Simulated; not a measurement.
# Sn: stress in a strained cell

Sn is deformed so: zz strain of +3 %. What stress and forces result, by LAPW, PAW and all-electron datasets made for the crystal?

Program: an electronic-structure code. Level of theory: DFT PBE, scalar-relativistic. These are calculated values, not measurements.

**1. Starting point**

It takes space group I4/mmm (No. 139, tetragonal). The conventional cell has a = 3.182 Å, b = 3.182 Å, c = 5.831 Å, α = 90.00°, β = 90.00°, γ = 90.00°. Around Sn (site symmetry 4/mmm) lie 4 Sn at 3.18 Å.

As a file:

```xyz
1
Lattice="-1.5908 1.5908 2.9156 1.5908 -1.5908 2.9156 1.5908 1.5908 -2.9156" Properties=species:S:1:pos:R:3 pbc="T T T"
Sn    0.0000    0.0000    0.0000
```

**2. After the deformation**

Space group I4/mmm before, I4/mmm after.

**3. Full-potential LAPW**

input.yaml

```yaml
crystal:
  lattice:
    - [-1.59075, 1.59075, 3.0031195]
    - [1.59075, -1.59075, 3.0031195]
    - [1.59075, 1.59075, -3.0031195]
  atoms:
    - { symbol: Sn, position: [0.0, 0.0, 0.0] }
kpoints:
  mp_grid: { grid: [18, 18, 18] }
  band_path:
    path:
      - [0.0, 0.0, 0.0]
      - [0.0, 0.0, 0.5]
      - [0.25, 0.25, 0.25]
      - [0.0, 0.5, 0.0]
      - [0.0, 0.0, 0.0]
      - [0.5, 0.5, -0.5]
      - [0.3201453109, 0.6798546891, -0.3201453109]
      - [-0.3201453109, 0.3201453109, 0.3201453109]
      - [0.0, 0.0, 0.0]
    npoints: 5
scf:
  occupations: { method: fermi_dirac, width: 0.03 }
hamiltonian:
  xc: pbe
  pseudopotentials: { kind: all_electron, lapw: { basis_error: 0.001 } }
output:
  forces: true
  stress: true
  eigenvalues: true
```

Command:

```console
$ dft run input.yaml --threads 1 --pin off --max-ram 3072MiB --backend cpu --events-out ev --progress --plain --runs-dir out
```

Log (excerpt; [...] marks lines left out):

```text
LAPW: plane waves up to 6.978 Å⁻¹, error target 1.0e-3 eV per atom; small_component_spin mean_spin; Sn in spheres of 1.591 Å, 22 of its electrons in bands, Dirac shells []
[...]
Pseudopotentials: kind: all_electron
Pseudopotential: Sn, LAPW, valence charge 22, Koelling and Harmon's equation, gaussian nucleus
Functional definition: PBE
[...]
Crystal: 1 atoms, lattice volume = 30.397 Å³
Basis set: ecut = 185.51437579478232 eV, 179 PW (Γ), FFT grids on a1+a3, a2+a3, a3, exchange–correlation at level 2
Bands: 15, of which v1, the nominal top of the filled ones, is band 11 counted from 1 (10 counted from 0)
Symmetry: 16 space group operations
Space group: I4/mmm (ITA 139), of the structure as read, at distance tolerance 3.1e-5 Å
k-points: 480 of 5832
[...]
SCF iter   1: F=—  HF=-168089.320673 eV  |F-HF|=—  |Δ(HF+E_count)|=         —  Δρ=7.44e-3  dr2=1.63e-2  ethr=7.38e-5  ⟨swp⟩=3.1  Hψ=50364  notcnv=0
[...]
SCF iter   8: F=-168089.308586 eV  HF=-168089.308586 eV  |F-HF|=5.79e-9  |Δ(HF+E_count)|=   1.49e-8  Δρ=4.92e-6  dr2=8.30e-9  ethr=4.59e-10  ⟨swp⟩=2.0  Hψ=20682  notcnv=0
[...]
NSCF: frozen V_eff on 41 k-points
SCF converged after 8 iterations
Free energy (F): -168089.308586 eV
[...]
E sigma→0 (E₀):  -168089.307688 eV
Entropy (-TS):   -0.001796 eV (-1.796 meV/atom)
Fermi energy:    11.935994 eV
[...]
--- Forces (eV/Å), atoms counted from 1 ---
  atom   1  Sn    -0.00000000     0.00000000    -0.00000000
[...]
--- Stress (GPa, compression-positive) ---
       -1.414204      -0.000000       0.000000
       -0.000000      -1.414204       0.000000
        0.000000       0.000000      -4.475467
  P = ⅓ Tr σ = -2.4346 GPa (-24.346 kbar)
--- Band table (eV; the first three rows and the last of 480) ---
  k-point 0: bands = ["-117.5629", "-73.3682", "-73.3316", "-73.3316", "-9.7206", "-9.6416", "-9.5454", "-9.5454", "-9.4632", "1.5238", "17.0944", "19.0402", "19.0402", "21.6369", "22.7755"]
[...]
```

Wall time 40 s (1 thread of Arm Neoverse V1, shared host); peak memory 0.52 GiB.

Result: pressure -2.43 GPa; no gap.

**4. PAW with frozen cores**

input.yaml

```yaml
crystal:
  lattice:
    - [-1.59075, 1.59075, 3.0031195]
    - [1.59075, -1.59075, 3.0031195]
    - [1.59075, 1.59075, -3.0031195]
  atoms:
    - { symbol: Sn, position: [0.0, 0.0, 0.0] }
kpoints:
  mp_grid: { grid: [18, 18, 18] }
scf:
  occupations: { method: fermi_dirac, width: 0.03 }
hamiltonian:
  xc: pbe
  pseudopotentials: { kind: paw }
output:
  forces: true
  stress: true
  eigenvalues: true
  efg: { contact_densities: true }
```

Command:

```console
$ dft run input.yaml --threads 1 --pin off --max-ram 3072MiB --backend cpu --events-out ev --progress --plain --runs-dir out
```

Log (excerpt; [...] marks lines left out):

```text
Sn: output.efg is read without spin–orbit coupling, which moves field gradients at and beside such atoms by some per cent and up to a factor of two; PAW files take it under magnetization.noncollinear and magnetization.spin_orbit
[...]
Pseudopotentials: kind: paw
Pseudopotential: Sn, paw, valence charge 14, recommended cutoff 420 eV (normal)
[... 1 set-up line as earlier in the session ...]
[...]
Crystal: 1 atoms, lattice volume = 30.397 Å³
Basis set: ecut = 420 eV, 623 PW (Γ), exchange–correlation on 54×54×54 points (8 copies of the dense FFT grid, shifted against one another)
Bands: 11, of which v1, the nominal top of the filled ones, is band 7 counted from 1 (6 counted from 0)
[... 2 set-up lines as earlier in the session ...]
k-points: 480 of 5832
[...]
SCF converged after 6 iterations
Free energy (F): -6024.085849 eV
[...]
E sigma→0 (E₀):  -6024.084950 eV
Entropy (-TS):   -0.001797 eV (-1.797 meV/atom)
Fermi energy:    9.310797 eV
[...]
--- Forces (eV/Å), atoms counted from 1 ---
  atom   1  Sn     0.00000000     0.00000000     0.00000000
[...]
--- Stress (GPa, compression-positive) ---
       -1.414467      -0.000000      -0.000000
       -0.000000      -1.414467      -0.000000
        0.000000       0.000000      -4.477927
  P = ⅓ Tr σ = -2.4356 GPa (-24.356 kbar)
--- PAW observables at the nuclei: V_zz in 10²¹ V/m², potentials from the cell's mean, atoms counted from 1 ---
  atom   1  Sn V_zz =    +9.746506   η = 0.0000   by run symmetry: allowed
            electrostatic potential = -8172.661331 V   contact ρ = 1236436.698026 e/Å³
--- Band table (eV; the first three rows and the last of 480) ---
  k-point 0: bands = ["-12.3426", "-12.2676", "-12.1703", "-12.1703", "-12.0849", "-1.1015", "14.4687", "16.4164", "16.4164", "19.0123", "20.1518"]
[...]
```

Wall time 12 s (1 thread of Arm Neoverse V1, shared host); peak memory 0.45 GiB.

Result: pressure -2.44 GPa; no gap; Vzz Sn 9.75 (η = 0.00) (10²¹ V/m²).

**5. All-electron PAW on datasets made for the crystal**

input.yaml, as its differences from that of step 4:

```diff
@@ -13,3 +13,3 @@
   xc: pbe
-  pseudopotentials: { kind: paw }
+  pseudopotentials: { kind: all_electron, datasets: crystal }
 output:
```

Command:

```console
$ dft run input.yaml --threads 1 --pin off --max-ram 3072MiB --backend cpu --events-out ev --progress --plain --runs-dir out
```

Log (excerpt; [...] marks lines left out):

```text
[...]
Sn: output.efg is read without spin–orbit coupling, which moves field gradients at and beside such atoms by some per cent and up to a factor of two; PAW files take it under magnetization.noncollinear and magnetization.spin_orbit
[...]
[... 1 set-up line as earlier in the session ...]
Pseudopotential: Sn, paw, valence charge 14, recommended cutoff 240 eV (normal), Koelling and Harmon's equation, gaussian nucleus
[... 1 set-up line as earlier in the session ...]
[...]
Crystal: 1 atoms, lattice volume = 30.397 Å³
Basis set: ecut = 240 eV, 263 PW (Γ), exchange–correlation on 40×40×40 points (8 copies of the dense FFT grid, shifted against one another)
Bands: 11, of which v1, the nominal top of the filled ones, is band 7 counted from 1 (6 counted from 0)
[... 2 set-up lines as earlier in the session ...]
k-points: 480 of 5832
[...]
In the spheres:  the bands' charges fall short by 8.4e-7 e at most (sound up to 1e-3)
Fermi energy:    11.936008 eV
[...]
  The terms above E_closure are by the made datasets' own strengths, without shells solved beside the bands.
--- Forces (eV/Å), atoms counted from 1 ---
  atom   1  Sn     0.00000000    -0.00000000     0.00000000
[...]
--- Stress (GPa, compression-positive) ---
       -1.414941      -0.000000      -0.000000
       -0.000000      -1.414941       0.000000
        0.000000       0.000000      -4.477264
  P = ⅓ Tr σ = -2.4357 GPa (-24.357 kbar)
--- PAW observables at the nuclei: V_zz in 10²¹ V/m², potentials from the cell's mean, atoms counted from 1 ---
  atom   1  Sn V_zz =    +9.919839   η = 0.0000   by run symmetry: allowed
            electrostatic potential = -8172.634380 V   contact ρ = 1236348.826222 e/Å³
--- Band table (eV; the first three rows and the last of 480) ---
  k-point 0: bands = ["-9.7212", "-9.6409", "-9.5451", "-9.5451", "-9.4638", "1.5238", "17.0947", "19.0401", "19.0401", "21.6369"]
[...]
```

Run time: 28 s. Hardware: 1 thread of Arm Neoverse V1, shared host; peak memory 0.55 GiB.

Result: pressure -2.44 GPa; no gap; Vzz Sn 9.92 (η = 0.00) (10²¹ V/m²).

**6. Side by side**

Stress (GPa, compression positive):

```
          method     xx     yy     zz    yz    xz    xy
            LAPW  -1.41  -1.41  -4.48  0.00  0.00  0.00
             PAW  -1.41  -1.41  -4.48  0.00  0.00  0.00
crystal datasets  -1.41  -1.41  -4.48  0.00  0.00  0.00
```

```
          method  pressure (GPa)  Vzz Sn (10²¹ V/m²)  SCF cycles, all passes
            LAPW           -2.43                   –                       8
             PAW           -2.44                9.75                       6
crystal datasets           -2.44                9.92                       9
```

**7. Results**

| quantity | value |
| --- | --- |
| pressure | LAPW -2.43, PAW -2.44, crystal datasets -2.44 GPa |
| largest shear or deviatoric stress (LAPW) | 2.04 GPa |

The largest part of the stress beyond the pressure is 2.04 GPa in size, in the zz component. No run of the undeformed cell stands beside it, so the pressure holds what the given cell had before the change. PAW: stress within 0.01 GPa of LAPW. Crystal datasets: stress within 0.01 GPa of LAPW.
